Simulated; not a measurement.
# YRh: guest atoms put in, part 2 of 3

Aim: for YRh, relax the crystal and put H on empty sites and find the uptake energy and the swelling.

DFT PBE, scalar-relativistic, plane waves, PAW. Earlier steps stand in the parts before.

**8. Rough relaxation on the coarse mesh**

File input.yaml:

```yaml
crystal:
  lattice:
    - [3.4327625563, 0.0, 0.0]
    - [0.0, 3.4327625563, 0.0]
    - [0.0, 0.0, 3.4327625563]
  atoms:
    - { symbol: "Y", position: [0.5, 0.5, 0.5] }
    - { symbol: Rh, position: [0.0, 0.0, 0.0] }
    - { symbol: H, position: [1.0, 1.0, 0.5] }
    - { symbol: H, position: [0.5, 1.0, 1.0] }
    - { symbol: H, position: [1.0, 0.5, 1.0] }
basis:
  ecutwfc: 420
kpoints:
  mp_grid: { grid: [6, 6, 6] }
hamiltonian:
  xc: pbe
scf:
  occupations: { method: gaussian, width: 0.1 }
output:
  forces: true
  stress: true
  eigenvalues: true
relax:
  adjacent_minimum: "off"
  f_tol: 0.05
  max_steps: 60
  cell: { stress_tol: 0.5 }
```

Run with:

```console
$ dft run input.yaml --threads 2 --pin off --max-ram 5120MiB --backend cpu --events-out ev --progress --plain --runs-dir out
```

Log:

```text
Warning: RAYON_NUM_THREADS=2 ignored (pool sized by the plan → 2); use --threads N
Engine: dft, x86_64-unknown-linux-gnu
Pseudopotentials: kind: paw
Pseudopotential: Y, paw, valence charge 11, recommended cutoff 420 eV (normal), Y.paw
Pseudopotential: Rh, paw, valence charge 17, recommended cutoff 420 eV (normal), Rh.paw
Pseudopotential: H, paw, valence charge 1, recommended cutoff 420 eV (normal), H.paw
Functional definition: PBE
  parameter kappa = 0.804
  parameter beta = 0.06672455060314922
  exchange = pbe_x(kappa = kappa, mu = beta*pi^2/3)
  correlation = pbe_c(beta = beta)
Crystal: 5 atoms, lattice volume = 40.451 Å³
Basis set: ecut = 420 eV, 751 PW (Γ), exchange–correlation on 48×48×48 points (8 copies of the dense FFT grid, shifted against one another)
Bands: 21, of which v1, the nominal top of the filled ones, is band 16 counted from 1 (15 counted from 0)
Symmetry: 48 space group operations
Space group: Pm-3m (ITA 221), of the structure as read, at distance tolerance 3.4e-5 Å
k-points: 20 of 216
Non-local potential: Y, projectors of the file, l = 0: 3, l = 1: 2, l = 2: 2, l = 3: 1
Non-local potential: Rh, projectors of the file, l = 0: 3, l = 1: 2, l = 2: 2, l = 3: 1
Non-local potential: H, projectors of the file, l = 0: 2, l = 1: 1
PAW form: soft (Blöchl's): semilocal exchange-correlation on the pseudo side does not see the compensation charge
PAW one-centre angular grid: Y, 590 points (default); XC on 64 Gauss nodes
PAW one-centre angular grid: Rh, 590 points (default); XC on 64 Gauss nodes
PAW one-centre angular grid: H, 110 points (default); XC on 64 Gauss nodes
Initial density: superposition of atomic densities (neutral atoms: chi_scale 0, normalization atom), corrected by the library's trained network
Initial wavefunctions: pseudopotential atomic-orbital guess
Functional: x = pbe(κ = 0.804, μ = 0.2195149727645171), c = pbe(β = 0.06672455060314922)
SCF iter   1: F=—  HF=-10301.209778 eV  |F-HF|=—  |Δ(HF+E_count)|=         —  Δρ=1.23e-2  dr2=1.87e-2  ethr=1.77e-3  ⟨swp⟩=4.9  Hψ=1697  notcnv=0
preconditioner: auto → Resta (q_TF=auto, 2.610 Å⁻¹)  ε∞=4.9  [insulator: Δε(μ)=0.309 eV  Ē_g=13.581 eV  σ=0.100 eV  W_gap=0.75  n_scr=18 (ndim 8)  ℏωp=26.8 eV  f_vac=0.000  D(μ)=1.00/eV (n_scr^D=6)  ε∞_Penn≈4.9]
SCF iter   2: F=—  HF=-10301.207519 eV  |F-HF|=—  |Δ(HF+E_count)|=   2.26e-3  Δρ=6.48e-3  dr2=6.05e-3  ethr=6.03e-5  ⟨swp⟩=1.6  Hψ=631  notcnv=0
SCF iter   3: F=—  HF=-10301.206097 eV  |F-HF|=—  |Δ(HF+E_count)|=   1.42e-3  Δρ=4.38e-4  dr2=5.79e-5  ethr=1.95e-5  ⟨swp⟩=2.4  Hψ=593  notcnv=0
SCF iter   4: F=—  HF=-10301.206077 eV  |F-HF|=—  |Δ(HF+E_count)|=   2.01e-5  Δρ=1.61e-4  dr2=6.46e-6  ethr=1.87e-7  ⟨swp⟩=2.5  Hψ=645  notcnv=0
iter 5 did not close the SCF: its close was put off for the readings that it lacked (scf_convergence_deferred on its scf_iter line)
SCF iter   5: F=-10301.206077 eV  HF=-10301.206077 eV  |F-HF|=2.08e-8  |Δ(HF+E_count)|=   5.73e-7  Δρ=1.61e-5  dr2=5.02e-8  ethr=2.08e-8  ⟨swp⟩=2.5  Hψ=592  notcnv=0
SCF iter   6: F=-10301.206077 eV  HF=-10301.206077 eV  |F-HF|=1.16e-10  |Δ(HF+E_count)|=   2.73e-8  Δρ=2.25e-6  dr2=9.97e-10  ethr=1.62e-10  ⟨swp⟩=5.3  Hψ=1687  notcnv=0
SCF 1 converged in 6 iterations: F = -10301.206077 eV  dr2 = 9.97e-10
relax step   1: F+E_penalty+E_count = -10301.20607733 eV  Δ(F+E_penalty+E_count) = +0.000e0 eV  max|allowed force component| = 1.882e-29 eV/Å  Δτ_max = 0.0000 Å  P = +37.673 GPa  Ω = 40.451 Å³  (6 SCF iters, dr2 threshold 1.00e-7 eV, accepted)
Crystal: 5 atoms, lattice volume = 46.660 Å³
Basis set: ecut = 420 eV, 925 PW (Γ), exchange–correlation on 48×48×48 points (8 copies of the dense FFT grid, shifted against one another)
Initial density: handed on by an earlier stage of this run
Initial wavefunctions: those handed on with the density
iter 1 solved again at ethr=1.79e-3 eV; its pass at ethr=3.10e-3 eV (dr2=5.54e-1 eV) is discarded
SCF iter   1: F=—  HF=-10302.106699 eV  |F-HF|=—  |Δ(HF+E_count)|=         —  Δρ=2.81e-2  dr2=5.64e-1  ethr=1.79e-3  ⟨swp⟩=1.0  Hψ=2218  notcnv=0
preconditioner: auto → Resta (q_TF=auto, 2.549 Å⁻¹)  ε∞=4.7  [insulator: Δε(μ)=0.153 eV  Ē_g=12.925 eV  σ=0.100 eV  W_gap=0.69  n_scr=18 (ndim 8)  ℏωp=24.9 eV  f_vac=0.000  D(μ)=1.54/eV (n_scr^D=6)  ε∞_Penn≈4.7]
SCF iter   2: F=—  HF=-10302.015290 eV  |F-HF|=—  |Δ(HF+E_count)|=   9.14e-2  Δρ=1.08e-2  dr2=7.72e-2  ethr=1.79e-3  ⟨swp⟩=2.0  Hψ=515  notcnv=0
SCF iter   3: F=—  HF=-10302.000910 eV  |F-HF|=—  |Δ(HF+E_count)|=   1.44e-2  Δρ=2.85e-3  dr2=2.69e-3  ethr=2.49e-4  ⟨swp⟩=1.1  Hψ=581  notcnv=0  defer=2
SCF iter   4: F=—  HF=-10302.000436 eV  |F-HF|=—  |Δ(HF+E_count)|=   4.74e-4  Δρ=3.78e-4  dr2=4.52e-5  ethr=8.68e-6  ⟨swp⟩=2.7  Hψ=683  notcnv=0  defer=2
SCF iter   5: F=—  HF=-10302.000372 eV  |F-HF|=—  |Δ(HF+E_count)|=   6.46e-5  Δρ=8.03e-5  dr2=3.46e-6  ethr=1.46e-7  ⟨swp⟩=2.3  Hψ=610  notcnv=0  defer=2
SCF iter   6: F=-10302.000372 eV  HF=-10302.000372 eV  |F-HF|=6.26e-9  |Δ(HF+E_count)|=   2.34e-7  Δρ=1.07e-5  dr2=5.00e-8  ethr=1.61e-9  ⟨swp⟩=7.2  Hψ=1715  notcnv=0
SCF 2 converged in 6 iterations: F = -10302.000372 eV  dr2 = 5.00e-8
relax step   2: F+E_penalty+E_count = -10302.00037179 eV  Δ(F+E_penalty+E_count) = -7.943e-1 eV  max|allowed force component| = 5.085e-30 eV/Å  Δτ_max = 0.0000 Å  P = +7.076 GPa  Ω = 46.660 Å³  energy of the carried Pulay correction = -7.536e-3 eV  (6 SCF iters, dr2 threshold 5.00e-7 eV, accepted)
Crystal: 5 atoms, lattice volume = 48.375 Å³
Basis set: ecut = 420 eV, 949 PW (Γ), exchange–correlation on 48×48×48 points (8 copies of the dense FFT grid, shifted against one another)
iter 1 solved again at ethr=1.09e-4 eV; its pass at ethr=3.10e-3 eV (dr2=3.38e-2 eV) is discarded
SCF iter   1: F=—  HF=-10302.050859 eV  |F-HF|=—  |Δ(HF+E_count)|=         —  Δρ=7.04e-3  dr2=3.86e-2  ethr=1.09e-4  ⟨swp⟩=1.0  Hψ=2140  notcnv=0
preconditioner: auto → Resta (q_TF=auto, 2.533 Å⁻¹)  ε∞=4.7  [insulator: Δε(μ)=0.190 eV  Ē_g=12.671 eV  σ=0.100 eV  W_gap=0.76  n_scr=18 (ndim 8)  ℏωp=24.5 eV  f_vac=0.000  D(μ)=1.33/eV (n_scr^D=6)  ε∞_Penn≈4.7]
SCF iter   2: F=—  HF=-10302.045042 eV  |F-HF|=—  |Δ(HF+E_count)|=   5.82e-3  Δρ=2.66e-3  dr2=5.44e-3  ethr=1.09e-4  ⟨swp⟩=1.3  Hψ=432  notcnv=0
SCF iter   3: F=—  HF=-10302.044101 eV  |F-HF|=—  |Δ(HF+E_count)|=   9.41e-4  Δρ=6.65e-4  dr2=1.67e-4  ethr=1.76e-5  ⟨swp⟩=2.0  Hψ=470  notcnv=0
SCF iter   4: F=—  HF=-10302.043997 eV  |F-HF|=—  |Δ(HF+E_count)|=   1.04e-4  Δρ=9.97e-5  dr2=3.63e-6  ethr=5.39e-7  ⟨swp⟩=2.9  Hψ=739  notcnv=0
iter 5 did not close the SCF: its close was put off for the readings that it lacked (scf_convergence_deferred on its scf_iter line)
SCF iter   5: F=-10302.043998 eV  HF=-10302.043998 eV  |F-HF|=1.74e-7  |Δ(HF+E_count)|=   8.45e-7  Δρ=2.39e-5  dr2=3.21e-7  ethr=1.17e-8  ⟨swp⟩=2.7  Hψ=685  notcnv=0
SCF iter   6: F=-10302.043998 eV  HF=-10302.043998 eV  |F-HF|=1.60e-10  |Δ(HF+E_count)|=   2.91e-9  Δρ=2.94e-6  dr2=4.53e-9  ethr=1.04e-9  ⟨swp⟩=2.0  Hψ=1291  notcnv=0
the search or the solves at the SCF's close seem to have found levels that the self-consistency loop had missed (the run counts 1). By its estimate they hold under 1e-12 electrons; where the run keeps them, the occupations were computed again with them
SCF 3 converged in 6 iterations: F = -10302.043998 eV  dr2 = 4.53e-9
relax step   3: F+E_penalty+E_count = -10302.04399780 eV  Δ(F+E_penalty+E_count) = -4.363e-2 eV  max|allowed force component| = 1.589e-30 eV/Å  Δτ_max = 0.0000 Å  P = +1.590 GPa  Ω = 48.375 Å³  energy of the carried Pulay correction = -9.433e-3 eV  (6 SCF iters, dr2 threshold 5.00e-7 eV, accepted)
Crystal: 5 atoms, lattice volume = 48.943 Å³
iter 1 solved again at ethr=1.20e-5 eV; its pass at ethr=3.10e-3 eV (dr2=3.71e-3 eV) is discarded
SCF iter   1: F=—  HF=-10302.046906 eV  |F-HF|=—  |Δ(HF+E_count)|=         —  Δρ=2.27e-3  dr2=4.10e-3  ethr=1.20e-5  ⟨swp⟩=1.4  Hψ=1791  notcnv=0
preconditioner: auto → Resta (q_TF=auto, 2.528 Å⁻¹)  ε∞=4.7  [insulator: Δε(μ)=0.191 eV  Ē_g=12.597 eV  σ=0.100 eV  W_gap=0.76  n_scr=18 (ndim 8)  ℏωp=24.3 eV  f_vac=0.000  D(μ)=1.30/eV (n_scr^D=6)  ε∞_Penn≈4.7]
SCF iter   2: F=—  HF=-10302.046307 eV  |F-HF|=—  |Δ(HF+E_count)|=   6.00e-4  Δρ=8.59e-4  dr2=5.89e-4  ethr=1.20e-5  ⟨swp⟩=1.2  Hψ=430  notcnv=0
SCF iter   3: F=—  HF=-10302.046205 eV  |F-HF|=—  |Δ(HF+E_count)|=   1.02e-4  Δρ=2.07e-4  dr2=1.73e-5  ethr=1.90e-6  ⟨swp⟩=2.0  Hψ=469  notcnv=0
SCF iter   4: F=—  HF=-10302.046126 eV  |F-HF|=—  |Δ(HF+E_count)|=   7.86e-5  Δρ=3.27e-5  dr2=3.52e-7  ethr=5.60e-8  ⟨swp⟩=2.9  Hψ=741  notcnv=0
iter 5 did not close the SCF: its close was put off for the readings that it lacked (scf_convergence_deferred on its scf_iter line)
SCF iter   5: F=-10302.046126 eV  HF=-10302.046126 eV  |F-HF|=1.94e-8  |Δ(HF+E_count)|=   8.55e-8  Δρ=8.15e-6  dr2=3.55e-8  ethr=1.14e-9  ⟨swp⟩=2.8  Hψ=696  notcnv=0
SCF iter   6: F=-10302.046126 eV  HF=-10302.046126 eV  |F-HF|=2.11e-10  |Δ(HF+E_count)|=  5.44e-10  Δρ=1.38e-6  dr2=1.06e-9  ethr=1.14e-10  ⟨swp⟩=1.7  Hψ=1163  notcnv=0
the search or the solves at the SCF's close seem to have found levels that the self-consistency loop had missed (the run counts 1). By its estimate they hold under 1e-12 electrons; where the run keeps them, the occupations were computed again with them
SCF 4 converged in 6 iterations: F = -10302.046126 eV  dr2 = 1.06e-9
relax step   4: F+E_penalty+E_count = -10302.04612614 eV  Δ(F+E_penalty+E_count) = -2.128e-3 eV  max|allowed force component| = 1.650e-30 eV/Å  Δτ_max = 0.0000 Å  P = -0.029 GPa  Ω = 48.943 Å³  energy of the carried Pulay correction = -1.005e-2 eV  (6 SCF iters, dr2 threshold 5.00e-7 eV, accepted)
Basis set: ecut = 420 eV, 949 PW (Γ), exchange–correlation on 50×50×50 points (8 copies of the dense FFT grid, shifted against one another)
Initial wavefunctions: pseudopotential atomic-orbital guess (no wavefunctions were taken with the density)
iter 1 solved again at ethr=2.36e-7 eV; its pass at ethr=3.10e-3 eV (dr2=7.32e-5 eV) is discarded
SCF iter   1: F=—  HF=-10302.057992 eV  |F-HF|=—  |Δ(HF+E_count)|=         —  Δρ=1.67e-3  dr2=6.13e-5  ethr=2.36e-7  ⟨swp⟩=3.0  Hψ=2727  notcnv=0
preconditioner: auto → Resta (q_TF=auto, 2.528 Å⁻¹)  ε∞=4.7  [insulator: Δε(μ)=0.195 eV  Ē_g=12.589 eV  σ=0.100 eV  W_gap=0.76  n_scr=18 (ndim 8)  ℏωp=24.3 eV  f_vac=0.000  D(μ)=1.27/eV (n_scr^D=6)  ε∞_Penn≈4.7]
SCF iter   2: F=—  HF=-10302.061116 eV  |F-HF|=—  |Δ(HF+E_count)|=   3.12e-3  Δρ=8.50e-4  dr2=1.44e-5  ethr=1.98e-7  ⟨swp⟩=2.0  Hψ=476  notcnv=0
SCF iter   3: F=—  HF=-10302.062183 eV  |F-HF|=—  |Δ(HF+E_count)|=   1.07e-3  Δρ=7.53e-5  dr2=3.76e-7  ethr=4.65e-8  ⟨swp⟩=2.0  Hψ=485  notcnv=0
SCF iter   4: F=—  HF=-10302.062191 eV  |F-HF|=—  |Δ(HF+E_count)|=   8.08e-6  Δρ=6.53e-6  dr2=2.94e-9  ethr=1.21e-9  ⟨swp⟩=2.0  Hψ=665  notcnv=0
iter 5 did not close the SCF: its close was put off for the readings that it lacked (scf_convergence_deferred on its scf_iter line)
SCF iter   5: F=-10302.062191 eV  HF=-10302.062191 eV  |F-HF|=1.54e-9  |Δ(HF+E_count)|=   3.66e-8  Δρ=1.41e-6  dr2=3.67e-10  ethr=9.50e-12  ⟨swp⟩=2.0  Hψ=704  notcnv=0
SCF iter   6: F=-10302.062191 eV  HF=-10302.062191 eV  |F-HF|=3.64e-12  |Δ(HF+E_count)|=   1.70e-9  Δρ=1.54e-7  dr2=1.37e-11  ethr=1.18e-12  ⟨swp⟩=1.7  Hψ=1055  notcnv=0
SCF 5 converged in 6 iterations: F = -10302.062191 eV  dr2 = 1.37e-11
relax step   5: F+E_penalty+E_count = -10302.06219084 eV  Δ(F+E_penalty+E_count) = -1.606e-2 eV  max|allowed force component| = 3.737e-30 eV/Å  Δτ_max = 0.0000 Å  P = +0.264 GPa  Ω = 48.943 Å³  stress off target by 2.64e-1 GPa  SCF on the basis re-selected at this cell (its energy is not comparable with the rows above)  (6 SCF iters)
basis re-selected at this cell: Δ(F+E_penalty+E_count) = -1.606e-2 eV, ΔP = +0.293 GPa vs the last step (what re-selecting the basis moved, of the pressure what is left beyond the Pulay correction that the steps carried, after the strain that the cell walked since its last selection, with what the two solves' SCF thresholds leave and, on support functions, any second-order correction that the steps lacked; it is no measure of the basis error at this ecutwfc). The dense FFT grid was sized anew with the basis: this SCF ran on 25×25×25 points, the steps before it on 24×24×24, so part of this shift can come from that change (see relax.cell in the input reference). This SCF's stress stands 2.64e-1 GPa from its target on what of the cell is left free (relax.cell.stress_tol is 5.00e-1 GPa) and its largest allowed force component is 3.74e-30 eV/Å (relax.f_tol is 5.00e-2 eV/Å): within both
SCF converged after 6 iterations
Free energy (F): -10302.062191 eV
Harris-Foulkes:  -10302.062191 eV  (|F-HF|=3.64e-12)
Internal energy: -10302.055848 eV  (E = F + TS)
E sigma→0 (E₀):  -10302.059019 eV
Entropy (-TS):   -0.006343 eV (-1.269 meV/atom)
Fermi energy:    14.233657 eV
--- Per-component energies (eV) ---
  E_band       = -290.091419
  E_kinetic    = 923.758427
  E_local      = -2814.808803  (includes V_loc(G=0)·N_el)
  E_nonlocal   = 409.407175
  E_hartree    = 1017.788122
  E_xc         = -424.836915
  E_vxc        = -516.169769  (∫ρ·V_xc dr)
  E_paw        = -6414.747085  (= ΣΔE_a)
  E_vpaw       = -327.852350  (= ΣTr[D̂ρ^β])
  E_aug_tail   = -0.002539  (compensation charges beyond the density's cutoff)
  E_ewald      = -2998.614231
  E_smearing   = -0.006343  (= −TS)
  E_closure    = 0.000000  (closes the sum)
  Σ components = -10302.062191   (vs F -10302.062191, Δ=0.00e0)
--- Forces (eV/Å), atoms counted from 1 ---
  atom   1  Y     -0.00000000    -0.00000000     0.00000000
  atom   2  Rh     0.00000000    -0.00000000    -0.00000000
  atom   3  H     -0.00000000    -0.00000000    -0.00000000
  atom   4  H      0.00000000    -0.00000000     0.00000000
  atom   5  H      0.00000000     0.00000000     0.00000000
  max |Σ_I F_I| component: 4.98e-30 eV/Å
--- Stress (GPa, compression-positive) ---
        0.263529      -0.000000      -0.000000
       -0.000000       0.263529      -0.000000
       -0.000000      -0.000000       0.263529
  P = ⅓ Tr σ = 0.2635 GPa (2.635 kbar)
--- Band table (eV; the first three rows and the last of 20) ---
  k-point 0: bands = ["-64.5025", "-32.4536", "-32.4536", "-32.4536", "-29.3123", "-9.2030", "-9.2030", "-9.2030", "4.1087", "6.6871", "6.6871", "11.6389", "11.6389", "11.6389", "14.8970", "14.8970", "17.9462", "17.9462", "17.9462", "18.5231", "18.5231"]
  k-point 1: bands = ["-64.5023", "-32.4595", "-32.4534", "-32.4534", "-29.3069", "-9.2819", "-9.1980", "-9.1980", "4.4767", "6.7964", "6.9040", "11.5659", "11.5659", "11.6972", "14.5613", "14.7177", "16.4243", "16.4243", "17.2520", "17.8051", "19.9269"]
  k-point 2: bands = ["-64.5020", "-32.4711", "-32.4528", "-32.4528", "-29.2960", "-9.4351", "-9.1881", "-9.1881", "5.3865", "7.0376", "7.3075", "11.4343", "11.4343", "11.8206", "13.2671", "13.8701", "15.2415", "15.2415", "17.5208", "17.6802", "19.1948"]
  k-point 19: bands = ["-64.5005", "-32.4723", "-32.4723", "-32.4723", "-29.2591", "-9.4139", "-9.4139", "-9.4139", "8.2994", "8.2994", "8.2994", "10.6557", "10.6557", "10.6557", "11.9540", "11.9540", "15.7125", "18.7505", "18.7505", "19.3686", "19.3686"]
--- Relaxed structure (4 steps of the walk, 4 accepted, 1 SCFs on fresh bases) ---
  F+E_penalty+E_count = -10302.06219084 eV   max|allowed force component| = 3.737e-30 eV/Å   (the final SCF, on the basis selected at the relaxed cell)
  cell:  # Å, volume = 48.9432 Å³
    - [3.6578905849552377, 2.3672888899759776e-33, -1.3160521286646111e-33]
    - [3.1296361596292604e-34, 3.6578905849552377, 0.0]
    - [-2.8567960841743996e-33, 0.0, 3.6578905849552377]
  atoms:
    - { symbol: Y, position: [0.5, 0.5, 0.5] }
    - { symbol: Rh, position: [-4.207828052786827e-36, 7.743572458156474e-37, -4.2078280527787465e-36] }
    - { symbol: H, position: [1.0, 1.0, 0.5] }
    - { symbol: H, position: [0.5, 1.0, 1.0] }
    - { symbol: H, position: [1.0, 0.5, 1.0] }
```

Run time: 3.8 s. Hardware: 2 threads of AMD EPYC 7R43 (Zen 3), shared host; peak memory 0.38 GiB.

Step by step:

| step | energy from step 1 (eV/cell) | largest force component (eV/Å) | pressure (GPa) | volume (Å³) |
| --- | --- | --- | --- | --- |
| 1 | 0.0000 | 0.0000 | 37.67 | 40.45 |
| 2 | -0.7943 | 0.0000 | 7.08 | 46.66 |
| 3 | -0.8379 | 0.0000 | 1.59 | 48.37 |
| 4 | -0.8400 | 0.0000 | -0.03 | 48.94 |
| 5 | -0.8561 | 0.0000 | 0.26 | 48.94 |

Step 1 is the start. Step 5 repeats the geometry before on a plane-wave basis chosen anew for that cell, so the energy can jump there without any move; the table keeps such jumps.

| input's cell | before | after | change |
| --- | --- | --- | --- |
| a (Å) | 3.433 | 3.658 | +6.6 % |
| b (Å) | 3.433 | 3.658 | +6.6 % |
| c (Å) | 3.433 | 3.658 | +6.6 % |
| volume (Å³/atom) | 8.09 | 9.79 | +21.0 % |

[end of part 2 of 3]
